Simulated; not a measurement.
# AgCl: response to strain

AgCl is deformed so: zz strain of +1 %. What stress and forces result, by LAPW, PAW and all-electron datasets made for the crystal?

Computed with an electronic-structure code (DFT PBE, scalar-relativistic, unless a step's input says otherwise).

## 1. Starting point

Symmetry: Cmcm, No. 63, orthorhombic system. Conventional cell: a = 3.742 Å, b = 11.113 Å, c = 3.924 Å, α = 90.00°, β = 90.00°, γ = 90.00°. Ag (site symmetry m2m) has 5 Cl at 2.73 to 2.91 Å and 2 Ag at 3.02 Å as nearest neighbours. Around Cl (site symmetry m2m) lie 5 Ag at 2.73 to 2.91 Å.

Coordinates:

```cif
data_structure
_symmetry_space_group_name_H-M 'P 1'
_symmetry_Int_Tables_number 1
_cell_length_a 5.8631
_cell_length_b 5.8631
_cell_length_c 3.9240
_cell_angle_alpha 90.000
_cell_angle_beta 90.000
_cell_angle_gamma 142.783
_cell_volume 81.59
loop_
_atom_site_label
_atom_site_type_symbol
_atom_site_fract_x
_atom_site_fract_y
_atom_site_fract_z
_atom_site_occupancy
Ag1 Ag 0.39656 0.60344 0.75000 1
Ag2 Ag 0.60344 0.39656 0.25000 1
Cl1 Cl 0.86545 0.13455 0.25000 1
Cl2 Cl 0.13455 0.86545 0.75000 1
```

Atoms are numbered in the order of the input: Ag1, Ag2, Cl3, Cl4.

## 2. After the deformation

Space group Cmcm before, Cmcm after.

## 3. All-electron LAPW

input.yaml reads:

```yaml
crystal:
  lattice:
    - [1.870909703, -5.5565952358, 0.0]
    - [1.870909703, 5.5565952358, 0.0]
    - [0.0, 0.0, 3.9632777235]
  atoms:
    - { symbol: Ag, position: [0.3965554, 0.6034446, 0.75] }
    - { symbol: Ag, position: [0.6034446, 0.3965554, 0.25] }
    - { symbol: Cl, position: [0.86544873, 0.13455127, 0.25] }
    - { symbol: Cl, position: [0.13455127, 0.86544873, 0.75] }
kpoints:
  mp_grid: { grid: [9, 9, 8] }
  band_path:
    path:
      - [0.0, 0.0, 0.0]
      - [-0.5, 0.5, 0.0]
      - [-0.2783418463, 0.7216581537, 0.0]
      - [0.2783418463, 0.2783418463, 0.0]
      - [0.0, 0.0, 0.0]
      - [0.0, 0.0, 0.5]
      - [0.2783418463, 0.2783418463, 0.5]
      - [-0.2783418463, 0.7216581537, 0.5]
      - [-0.5, 0.5, 0.5]
    npoints: 5
scf:
  occupations: { method: fermi_dirac, width: 0.03 }
hamiltonian:
  xc: pbe
  pseudopotentials: { kind: all_electron, lapw: { basis_error: 0.001 } }
output:
  forces: true
  stress: true
  eigenvalues: true
```

Started as:

```
$ dft run input.yaml --threads 1 --pin off --max-ram 6144MiB --backend cpu --events-out ev --progress --plain --runs-dir out
```

What it wrote (excerpt; [...] marks lines left out):

```text
LAPW: plane waves up to 7.513 Å⁻¹, error target 1.0e-3 eV per atom; small_component_spin mean_spin; Cl in spheres of 1.232 Å, 15 of its electrons in bands, Dirac shells []; Ag in spheres of 1.515 Å, 19 of its electrons in bands, Dirac shells []
[...]
Pseudopotentials: kind: all_electron
Pseudopotential: Ag, LAPW, valence charge 19, Koelling and Harmon's equation, gaussian nucleus
Pseudopotential: Cl, LAPW, valence charge 15, Koelling and Harmon's equation, gaussian nucleus
Functional definition: PBE
[...]
Crystal: 4 atoms, lattice volume = 82.404 Å³
Basis set: ecut = 215.02762387088404 eV, 593 PW (Γ), FFT grids on a1+a2, a2, a3, exchange–correlation at level 2
Bands: 41, of which v1, the nominal top of the filled ones, is band 34 counted from 1 (33 counted from 0)
Symmetry: 8 space group operations
Space group: Cmcm (ITA 63), of the structure as read, at distance tolerance 4.4e-5 Å
k-points: 125 of 648
[...]
SCF iter   1: F=—  HF=-314430.717270 eV  |F-HF|=—  |Δ(HF+E_count)|=         —  Δρ=2.35e-2  dr2=9.63e-1  ethr=1.41e-3  ⟨swp⟩=2.0  Hψ=33735  notcnv=0
[...]
the basis was enlarged: its passes take 269.8 KiB over the memory plan, 1 of 1 planned eigensolver slots
[...]
SCF iter   9: F=-314430.214500 eV  HF=-314430.214500 eV  |F-HF|=8.50e-9  |Δ(HF+E_count)|=   8.28e-8  Δρ=7.50e-6  dr2=6.80e-8  ethr=6.11e-10  ⟨swp⟩=2.5  Hψ=15086  notcnv=0
[...]
NSCF: frozen V_eff on 41 k-points
SCF converged after 9 iterations
Free energy (F): -314430.214500 eV
[...]
E sigma→0 (E₀):  -314430.214500 eV
Entropy (-TS):   -0.000002 eV (-0.000 meV/atom)
Fermi energy:    9.760209 eV
[...]
--- Forces (eV/Å), atoms counted from 1 ---
  atom   1  Ag     0.00000000     0.01773276     0.00000000
  atom   2  Ag     0.00000000    -0.01773276     0.00000000
  atom   3  Cl     0.00000000    -0.00504576     0.00000000
  atom   4  Cl     0.00000000     0.00504576     0.00000000
[...]
--- Stress (GPa, compression-positive) ---
        1.054501       0.000000       0.000000
        0.000000       1.332586       0.000000
        0.000000       0.000000       0.892669
  P = ⅓ Tr σ = 1.0933 GPa (10.933 kbar)
--- Band table (eV; the first three rows and the last of 125) ---
[...]
```

Wall time 58 s (1 thread of Intel Xeon Platinum 8488C (Sapphire Rapids), shared host); peak memory 0.84 GiB.

This run gives: pressure 1.09 GPa; gap 0.48 eV, indirect from C0–Σ0 to Γ; largest force 0.018 eV/Å.

## 4. PAW on the default files

input.yaml reads:

```yaml
crystal:
  lattice:
    - [1.870909703, -5.5565952358, 0.0]
    - [1.870909703, 5.5565952358, 0.0]
    - [0.0, 0.0, 3.9632777235]
  atoms:
    - { symbol: Ag, position: [0.3965554, 0.6034446, 0.75] }
    - { symbol: Ag, position: [0.6034446, 0.3965554, 0.25] }
    - { symbol: Cl, position: [0.86544873, 0.13455127, 0.25] }
    - { symbol: Cl, position: [0.13455127, 0.86544873, 0.75] }
kpoints:
  mp_grid: { grid: [9, 9, 8] }
scf:
  occupations: { method: fermi_dirac, width: 0.03 }
hamiltonian:
  xc: pbe
  pseudopotentials: { kind: paw }
output:
  forces: true
  stress: true
  eigenvalues: true
  efg: { contact_densities: true }
```

Started as:

```
$ dft run input.yaml --threads 1 --pin off --max-ram 6144MiB --backend cpu --events-out ev --progress --plain --runs-dir out
```

What it wrote (excerpt; [...] marks lines left out):

```text
Ag: output.efg is read without spin–orbit coupling, which moves field gradients at and beside such atoms by some per cent and up to a factor of two; PAW files take it under magnetization.noncollinear and magnetization.spin_orbit
[...]
Pseudopotentials: kind: paw
Pseudopotential: Ag, paw, valence charge 19, recommended cutoff 420 eV (normal)
Pseudopotential: Cl, paw, valence charge 7, recommended cutoff 420 eV (normal)
[... 1 set-up line as earlier in the session ...]
[...]
Crystal: 4 atoms, lattice volume = 82.404 Å³
Basis set: ecut = 420 eV, 1609 PW (Γ), exchange–correlation on 80×80×54 points (8 copies of the dense FFT grid, shifted against one another)
Bands: 32, of which v1, the nominal top of the filled ones, is band 26 counted from 1 (25 counted from 0)
[... 2 set-up lines as earlier in the session ...]
k-points: 125 of 648
[...]
--- Stress (GPa, compression-positive) ---
        1.052090       0.000000       0.000000
        0.000000       1.328802       0.000000
        0.000000       0.000000       0.889865
  P = ⅓ Tr σ = 1.0903 GPa (10.903 kbar)
--- PAW observables at the nuclei: V_zz in 10²¹ V/m², potentials from the cell's mean, atoms counted from 1 ---
  atom   1  Ag V_zz =    +4.608966   η = 0.0362   by run symmetry: allowed
            electrostatic potential = -7475.774915 V   contact ρ = 948348.019168 e/Å³
  atom   2  Ag V_zz =    +4.608966   η = 0.0362   by run symmetry: allowed
            electrostatic potential = -7475.774915 V   contact ρ = 948348.019168 e/Å³
  atom   3  Cl V_zz =    -5.333586   η = 0.2031   by run symmetry: allowed
            electrostatic potential = -1778.358973 V   contact ρ = 24097.808398 e/Å³
  atom   4  Cl V_zz =    -5.333586   η = 0.2031   by run symmetry: allowed
            electrostatic potential = -1778.358973 V   contact ρ = 24097.808398 e/Å³
--- Band table (eV; the first three rows and the last of 125) ---
[...]
```

Run time: 9.5 s. Hardware: 1 thread of Intel Xeon Platinum 8488C (Sapphire Rapids), shared host; peak memory 0.58 GiB.

Result: pressure 1.09 GPa; gap on the k mesh 0.49 eV; largest force 0.017 eV/Å; Vzz Ag1 4.61 (η = 0.04), Cl3 -5.33 (η = 0.20) (10²¹ V/m²).

## 5. Datasets made for this crystal

input.yaml: that of step 4 with these lines changed.

```diff
@@ -16,3 +16,3 @@
   xc: pbe
-  pseudopotentials: { kind: paw }
+  pseudopotentials: { kind: all_electron, datasets: crystal }
 output:
```

Started as:

```
$ dft run input.yaml --threads 1 --pin off --max-ram 6144MiB --backend cpu --events-out ev --progress --plain --runs-dir out
```

What it wrote:

```text
hamiltonian.pseudopotentials.datasets: crystal makes datasets for this crystal and solves the spheres of its atoms anew in each pass: cutoff 260.0 eV, the density's 1040.0 eV; for an error of 0.50 meV an atom under PBE, 2.0 meV for the cell; an energy difference from a run of another recipe may be off by several times the error for the cell, under r2SCAN by more, where some 0.1 meV an atom stays at smaller errors; Cl in spheres of 1.371 Å, 7 of its electrons in bands; Ag in spheres of 1.376 Å, 11 of its electrons in bands, 8 on its site; only band paths and densities of states list, in semicore columns, the levels of the semicore shells that are solved separately: 4s of Ag, 4p of Ag
Ag: output.efg is read without spin–orbit coupling, which moves field gradients at and beside such atoms by some per cent and up to a factor of two; PAW files take it under magnetization.noncollinear and magnetization.spin_orbit
Engine: dft
[... 1 set-up line as earlier in the session ...]
Pseudopotential: Ag, paw, valence charge 19, recommended cutoff 260 eV (normal), Koelling and Harmon's equation, gaussian nucleus
Pseudopotential: Cl, paw, valence charge 7, recommended cutoff 260 eV (normal), Koelling and Harmon's equation, gaussian nucleus
[... 1 set-up line as earlier in the session ...]
  parameter kappa = 0.804
  parameter beta = 0.06672455060314922
  exchange = pbe_x(kappa = kappa, mu = beta*pi^2/3)
  correlation = pbe_c(beta = beta)
Crystal: 4 atoms, lattice volume = 82.404 Å³
Basis set: ecut = 260 eV, 789 PW (Γ), exchange–correlation on 64×64×48 points (8 copies of the dense FFT grid, shifted against one another)
Bands: 22, of which v1, the nominal top of the filled ones, is band 18 counted from 1 (17 counted from 0)
[... 2 set-up lines as earlier in the session ...]
k-points: 125 of 648
Non-local potential: Ag, projectors of the file, l = 0: 1, l = 1: 1, l = 2: 2
Non-local potential: Cl, projectors of the file, l = 0: 1, l = 1: 1
PAW form: soft (Blöchl's): semilocal exchange-correlation on the pseudo side does not see the compensation charge
PAW one-centre angular grid: Ag, 590 points (default); XC on its mesh's 1875 points in the sphere
PAW one-centre angular grid: Cl, 110 points (default); XC on its mesh's 1979 points in the sphere
Initial density: superposition of atomic densities (neutral atoms: chi_scale 0, normalization atom)
Initial wavefunctions: pseudopotential atomic-orbital guess
Functional: x = pbe(κ = 0.804, μ = 0.2195149727645171), c = pbe(β = 0.06672455060314922)
iter 1 solved again at ethr=3.76e-3 eV; its pass at ethr=1.00e-1 eV (dr2=1.35e0 eV) is discarded
SCF iter   1: F=—  HF=-314430.709224 eV  |F-HF|=—  |Δ(HF+E_count)|=         —  Δρ=2.88e-2  dr2=1.55e0  ethr=3.76e-3  ⟨swp⟩=3.4  Hψ=13767  notcnv=0
preconditioner: auto → none  [insulator: Δε(μ)=0.390 eV  Ē_g=9.081 eV  σ=0.030 eV  W_gap=0.99  n_scr=14 (ndim 8)  ℏωp=24.5 eV  f_vac=0.000  D(μ)=0.00/eV (n_scr^D=0)  ε∞_Penn≈8.3]
SCF iter   2: F=—  HF=-314430.294114 eV  |F-HF|=—  |Δ(HF+E_count)|=   4.15e-1  Δρ=1.83e-2  dr2=2.52e-1  ethr=3.76e-3  ⟨swp⟩=3.4  Hψ=8069  notcnv=0
iter 3 solved again at ethr=4.18e-5 eV; its pass at ethr=7.00e-4 eV (dr2=1.51e-2 eV) is discarded
SCF iter   3: F=—  HF=-314430.212642 eV  |F-HF|=—  |Δ(HF+E_count)|=   8.15e-2  Δρ=4.80e-3  dr2=1.51e-2  ethr=4.18e-5  ⟨swp⟩=2.1  Hψ=13558  notcnv=0  defer=7
SCF iter   4: F=—  HF=-314430.214547 eV  |F-HF|=—  |Δ(HF+E_count)|=   1.90e-3  Δρ=1.93e-3  dr2=4.99e-3  ethr=4.18e-5  ⟨swp⟩=3.3  Hψ=7382  notcnv=0  defer=4
SCF iter   5: F=—  HF=-314430.215196 eV  |F-HF|=—  |Δ(HF+E_count)|=   6.48e-4  Δρ=4.27e-4  dr2=1.48e-4  ethr=1.39e-5  ⟨swp⟩=2.6  Hψ=6723  notcnv=0  defer=4
SCF iter   6: F=—  HF=-314430.215208 eV  |F-HF|=—  |Δ(HF+E_count)|=   1.27e-5  Δρ=1.93e-4  dr2=2.74e-5  ethr=4.10e-7  ⟨swp⟩=3.0  Hψ=6142  notcnv=0  defer=1
SCF iter   7: F=—  HF=-314430.215231 eV  |F-HF|=—  |Δ(HF+E_count)|=   2.28e-5  Δρ=7.19e-5  dr2=4.46e-6  ethr=7.60e-8  ⟨swp⟩=3.0  Hψ=5590  notcnv=0  defer=1
SCF iter   8: F=—  HF=-314430.215232 eV  |F-HF|=—  |Δ(HF+E_count)|=   4.62e-7  Δρ=1.82e-5  dr2=3.61e-7  ethr=1.24e-8  ⟨swp⟩=3.0  Hψ=6563  notcnv=0  defer=1
SCF iter   9: F=—  HF=-314430.215231 eV  |F-HF|=—  |Δ(HF+E_count)|=   4.40e-8  Δρ=1.15e-5  dr2=1.22e-7  ethr=1.00e-9  ⟨swp⟩=3.0  Hψ=7011  notcnv=0  defer=1
SCF iter  10: F=-314430.215231 eV  HF=-314430.215231 eV  |F-HF|=1.41e-8  |Δ(HF+E_count)|=   3.73e-8  Δρ=4.50e-6  dr2=1.78e-8  ethr=3.38e-10  ⟨swp⟩=2.0  Hψ=5006  notcnv=0  defer=1
SCF 1 converged in 10 iterations: F = -314430.215233 eV  dr2 = 1.78e-8
  Residual-converged pass: ⟨swp⟩=3.0  Hψ=7044  notcnv=0  max |occ|·‖R‖ = 4.9e-6 eV (tolerance 6.7e-6 eV)  dr2=1.77e-8  dr2_onsite=7.86e-9  max |Δocc| = 8.0e-11
SCF converged after 10 iterations
Free energy (F): -314430.215233 eV
Harris-Foulkes:  -314430.215233 eV  (|F-HF|=1.41e-8)
Internal energy: -314430.215232 eV  (E = F + TS)
E sigma→0 (E₀):  -314430.215233 eV
Entropy (-TS):   -0.000002 eV (-0.000 meV/atom)
Past the cutoff: the bands carry plane waves up to 1.75 times it, of which those up to 1.5 times it add -0.000179 eV an atom, each by itself; the spheres take 0.000228 eV an atom off the energy for waves past 1.75 times it
By the cutoff:   a pressure is off by up to 0.006 GPa (1.2 times the spheres' own share and the shells' term, over an atom's volume, and 0.004 GPa: a bound that held against runs at twice the plane waves)
Past the cutoffs: a stress includes 0.0014 GPa for waves and charges beyond them, in addition to the slope of what the spheres take
In the spheres:  the bands' charges fall short by 2.2e-7 e at most (sound up to 1e-3), those of shells solved beside the bands by 3.0e-7 e (sound up to 5e-4)
Fermi energy:    9.760055 eV
--- Per-component energies (eV) ---
  The terms above E_closure are by the made datasets' own strengths, without shells solved beside the bands.
--- Forces (eV/Å), atoms counted from 1 ---
  atom   1  Ag     0.00000000     0.01757363     0.00000000
  atom   2  Ag     0.00000000    -0.01757363     0.00000000
  atom   3  Cl     0.00000000    -0.00477157     0.00000000
  atom   4  Cl     0.00000000     0.00477157     0.00000000
  max |Σ_I F_I| component: 8.67e-19 eV/Å
--- Stress (GPa, compression-positive) ---
        1.058170       0.000000       0.000000
        0.000000       1.334109       0.000000
        0.000000       0.000000       0.896202
  P = ⅓ Tr σ = 1.0962 GPa (10.962 kbar)
  It holds what live shells' own plane waves past their cutoff add
--- PAW observables at the nuclei: V_zz in 10²¹ V/m², potentials from the cell's mean, atoms counted from 1 ---
  atom   1  Ag V_zz =    +4.592890   η = 0.0369   by run symmetry: allowed
            electrostatic potential = -7475.711575 V   contact ρ = 948350.604220 e/Å³
  atom   2  Ag V_zz =    +4.592890   η = 0.0369   by run symmetry: allowed
            electrostatic potential = -7475.711575 V   contact ρ = 948350.604220 e/Å³
  atom   3  Cl V_zz =    -5.290474   η = 0.2045   by run symmetry: allowed
            electrostatic potential = -1778.318413 V   contact ρ = 24122.644580 e/Å³
  atom   4  Cl V_zz =    -5.290474   η = 0.2045   by run symmetry: allowed
            electrostatic potential = -1778.318413 V   contact ρ = 24122.644580 e/Å³
--- Band table (eV; the first three rows and the last of 125) ---
  k-point 0: bands = ["-5.5960", "-5.0036", "5.0590", "6.0912", "6.3319", "6.4467", "6.4676", "6.6322", "6.7827", "6.8560", "7.0266", "7.0798", "7.1245", "7.3097", "7.3485", "7.7425", "7.8686", "8.0523", "9.9704", "12.6197"]
  k-point 1: bands = ["-5.5511", "-4.9988", "5.0950", "5.7662", "6.0338", "6.3472", "6.3478", "6.3640", "6.6244", "6.8052", "7.0527", "7.0912", "7.2644", "7.3417", "7.7741", "7.8831", "7.9018", "8.2038", "10.5265", "12.9997"]
  k-point 2: bands = ["-5.4301", "-4.9979", "5.1388", "5.1726", "5.6599", "5.8471", "5.8492", "6.1750", "6.7499", "6.7718", "7.0976", "7.1737", "7.2616", "7.3545", "7.9678", "8.0440", "8.6203", "8.6414", "11.6047", "13.9265"]
  k-point 124: bands = ["-5.1076", "-5.1076", "4.1979", "4.1979", "5.4391", "5.4391", "5.7023", "5.7023", "6.9910", "6.9910", "7.1346", "7.1346", "7.6715", "7.6715", "8.7342", "8.7342", "9.3355", "9.3355", "13.2124", "13.2124"]
```

Wall time 22 s (1 thread of Intel Xeon Platinum 8488C (Sapphire Rapids), shared host); peak memory 0.89 GiB.

This run gives: pressure 1.10 GPa; gap on the k mesh 0.49 eV; largest force 0.018 eV/Å; Vzz Ag1 4.59 (η = 0.04), Cl3 -5.29 (η = 0.20) (10²¹ V/m²).

## 6. Stress and forces compared

Stress (GPa, compression positive):

| method | xx | yy | zz | yz | xz | xy |
| --- | --- | --- | --- | --- | --- | --- |
| LAPW | 1.05 | 1.33 | 0.89 | 0.00 | 0.00 | 0.00 |
| PAW | 1.05 | 1.33 | 0.89 | 0.00 | 0.00 | 0.00 |
| crystal datasets | 1.06 | 1.33 | 0.90 | 0.00 | 0.00 | 0.00 |

Forces (eV/Å):

| atom | LAPW x | LAPW y | LAPW z | PAW x | PAW y | PAW z | crystal datasets x | crystal datasets y | crystal datasets z |
| --- | --- | --- | --- | --- | --- | --- | --- | --- | --- |
| Ag1 | 0.000 | 0.018 | 0.000 | 0.000 | 0.017 | 0.000 | 0.000 | 0.018 | 0.000 |
| Ag2 | 0.000 | -0.018 | 0.000 | 0.000 | -0.017 | 0.000 | 0.000 | -0.018 | 0.000 |
| Cl3 | 0.000 | -0.005 | 0.000 | 0.000 | -0.005 | 0.000 | 0.000 | -0.005 | 0.000 |
| Cl4 | 0.000 | 0.005 | 0.000 | 0.000 | 0.005 | 0.000 | 0.000 | 0.005 | 0.000 |

| method | pressure (GPa) | gap on the k mesh (eV) | largest force (eV/Å) | Vzz Ag1 (10²¹ V/m²) | Vzz Cl3 (10²¹ V/m²) | SCF cycles, all passes |
| --- | --- | --- | --- | --- | --- | --- |
| LAPW | 1.09 | 0.49 | 0.018 | – | – | 9 |
| PAW | 1.09 | 0.49 | 0.017 | 4.61 | -5.33 | 6 |
| crystal datasets | 1.10 | 0.49 | 0.018 | 4.59 | -5.29 | 10 |

## 7. Results

```
                                 quantity                                           value
                                 pressure  LAPW 1.09, PAW 1.09, crystal datasets 1.10 GPa
largest shear or deviatoric stress (LAPW)                                        0.24 GPa
```

What this shows: The largest part of the stress beyond the pressure is 0.24 GPa in size, in the yy component; the atoms are carried along and not relaxed. No run of the undeformed cell stands beside it, so the pressure holds what the given cell had before the change. PAW: stress within 0.01 GPa of LAPW. Crystal datasets: stress within 0.01 GPa of LAPW.
